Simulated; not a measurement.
Crystal: ZrMoC2.

```xyz
4
Lattice="1.6007 0.9242 5.2524 -1.6007 0.9242 5.2524 0.0000 -1.8484 5.2524" Properties=species:S:1:pos:R:3 pbc="T T T"
Mo    0.0000    0.0000    0.0000
Zr    0.0000    0.0000    7.8785
C     0.0000    0.0000   11.7289
C     0.0000    0.0000    4.0281
```

The cell comes from a database or a generator and needn't be the stable form of this composition.

* Program: an electronic-structure code
* Task: relaxation of cell and atoms
* Functional: PBE0
* Potentials or basis: built-in PAW
* Cutoff: 420 eV (not typed: the program's choice for these potentials)
* k mesh: 6 × 6 × 6
* Occupations: fermi-dirac, width 0.05 eV
* Spin: no spin polarisation

At the start: volume 11.66 Å³/atom.

Problem. Where does the relaxation end?

Solution. It ends after 7 steps and the volume is 11.27 Å³/atom (-3.3 %); space group R-3m (No. 166, to 0.05 Å).

The path:
```
step  energy change (eV)  largest force (eV/Å)  volume (Å³)
   1              0.0000                0.1985        46.62
   2             -0.0218                0.3202        43.99
   3             -0.0507                0.0077        45.13
   4             -0.0512                0.0334        45.09
   5             -0.0513                0.0087        45.09
   6             -0.0513                0.0001        45.08
   7             -0.0496                0.0002        45.08
```

Final structure:
```
CELL_PARAMETERS angstrom
1.58236 0.91358 5.19745
-1.58236 0.91358 5.19745
0.00000 -1.82715 5.19745
ATOMIC_POSITIONS crystal
Mo 0.00000 0.00000 0.00000
Zr 0.50000 0.50000 0.50000
C 0.74497 0.74497 0.74497
C 0.25503 0.25503 0.25503
```

Caveat: the k mesh is coarse (spacing up to 0.38 Å⁻¹), so the values aren't converged, least of all with exact exchange; the plane-wave basis is chosen anew once the cell has moved, so the energies of steps on either side of that aren't comparable; the PAW data sets come from PBE, with cores solved anew for the run's functional, which leaves a small shift of forces and pressure.

Run time: the PBE0 cell relaxation behind this (4 atoms in its input) took 6.8 min of wall time on one NVIDIA H100 GPU, with 2 threads of AMD EPYC 7R13 (Zen 3). The host was shared with other jobs. The program was a development build.
